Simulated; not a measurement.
Crystal: CS2.

```xyz
6
Lattice="3.6458 -2.9943 0.0000 3.6458 2.9943 0.0000 0.0000 0.0000 9.8513" Properties=species:S:1:pos:R:3 pbc="T T T"
S     3.6458    1.9073    8.7368
S     3.6458    1.0871    3.8111
S     3.6458   -1.0871    6.0401
S     3.6458   -1.9073    1.1145
C     3.6458    0.0000    4.9256
C     0.0000    0.0000    0.0000
```

The cell comes from a database or a generator and needn't be the stable form of this composition.

```yaml
Program: an electronic-structure code
Task: relaxation of cell and atoms
Functional: LDA
Potentials_or_basis: built-in PAW
Cutoff: "420 eV (not typed: the program's choice for these potentials)"
k_mesh: 6 × 6 × 3
Occupations: fermi-dirac, width 0.05 eV
Spin: no spin polarisation
```

At the start: volume 35.85 Å³/atom.

Question: How do energy, volume and symmetry change on relaxing?

Answer: It ends after 18 steps and the volume is 21.90 Å³/atom (-38.9 %); space group Cmce (No. 64, to 0.05 Å).

The path:
| step | energy change (eV) | largest force (eV/Å) | volume (Å³) |
| --- | --- | --- | --- |
| 1 | 0.0000 | 0.2214 | 215.09 |
| 2 | -0.1070 | 0.0162 | 196.68 |
| 3 | -0.2247 | 0.0960 | 178.16 |
| 4 | -0.3723 | 0.3431 | 154.45 |
| 5 | -0.4612 | 0.0971 | 136.72 |
| 6 | -0.4722 | 0.0135 | 134.01 |
| 7 | -0.4745 | 0.0360 | 132.57 |
| 8 | -0.4756 | 0.0124 | 131.70 |
| 9 | -0.4761 | 0.0026 | 132.34 |
| 10 | -0.4760 | 0.1425 | 132.75 |
| 11 | -0.4765 | 0.0414 | 132.88 |
| 12 | -0.4769 | 0.0038 | 132.64 |
| 13 | -0.4770 | 0.0138 | 132.62 |
| 14 | -0.4770 | 0.0037 | 132.52 |
| 15 | -0.4664 | 0.0025 | 132.52 |
| 16 | -0.4673 | 0.0057 | 131.65 |
| 17 | -0.4675 | 0.0037 | 131.38 |
| 18 | -0.4667 | 0.0038 | 131.38 |

Final structure:
```yaml
crystal:
  lattice:
    - [2.83708, -2.59688, 0.00000]
    - [2.83708, 2.59688, 0.00000]
    - [0.00000, 0.00000, 8.91612]
  atoms:
    - { symbol: S, position: [0.19720, 0.80280, 0.86906] }
    - { symbol: S, position: [0.30280, 0.69720, 0.36906] }
    - { symbol: S, position: [0.69720, 0.30280, 0.63094] }
    - { symbol: S, position: [0.80280, 0.19720, 0.13094] }
    - { symbol: C, position: [0.50000, 0.50000, 0.50000] }
    - { symbol: C, position: [0.00000, 0.00000, 0.00000] }
```

Caveat: the volume moved by over 15 %; the plane-wave basis is chosen anew once the cell has moved, so the energies of steps on either side of that aren't comparable; the PAW data sets come from PBE, with cores solved anew for the run's functional, which leaves a small shift of forces and pressure.

Timing: a run of the LDA cell relaxation behind this (6 atoms in its input) needed 85 s of wall time on 2 threads of Intel Xeon at 2.7 GHz, with a peak memory of 0.5 GiB. The command was `dft run input.yaml --threads 2 --pin off --max-ram 5632MiB --backend cpu --events-out ev --progress --plain --runs-dir out`. The host was shared, and the program was a development build.
